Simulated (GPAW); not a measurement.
A run of GPAW 26.7.0 is set up as follows.

File run.py:

```python
from ase import Atoms
from ase.dft.bandgap import bandgap
from ase.io import write
from gpaw import GPAW, PW

atoms = Atoms(['Hf', 'Te', 'S'],
              cell=[[3.8153823525, 0.0, 0.0],
                    [-1.9076911762, 3.3042180424, 0.0],
                    [0.0, 0.0, 6.6061161862]],
              scaled_positions=[[0.3333333333, 0.6666666667, 0.02986153],
                                [0.0, 0.0, 0.74742521],
                                [0.6666666667, 0.3333333333, 0.22271426]],
              pbc=True)

calc = GPAW(mode=PW(600),
            xc='TB09',
            kpts={'size': (8, 8, 4), 'gamma': True},
            occupations={'name': 'fermi-dirac', 'width': 0.05},
            nbands=24,
            convergence={'density': 1e-05, 'energy': 1e-05},
            eigensolver='cg',
            maxiter=150,
            txt='gpaw.txt')
atoms.calc = calc
energy = atoms.get_potential_energy()
calc.write('gs.gpw')
write('result.traj', atoms)
print('Fermi level:', round(calc.get_fermi_level(), 4), 'eV')
print(f'Gap: {bandgap(calc)[0]:.4f} eV, direct: {bandgap(calc, direct=True)[0]:.4f} eV')
```

Potentials or basis: GPAW PAW data sets for LDA (gpaw-data 1.2.1), pw.

Run with:

```bash
$ OMP_NUM_THREADS=1 python run.py
```

(1) Estimate the band gap on the k mesh.

Answers

(1) 0.38 eV, indirect (least direct gap 1.04 eV).

Caveat: a model potential gives levels but no total energy; spin-orbit coupling is left out, which moves the levels of the heavy elements.

The TB-mBJ single point behind this (3 atoms in its input) took 3 min of wall time on one thread of Arm Neoverse V2. The host was shared with other jobs, which can slow a run.
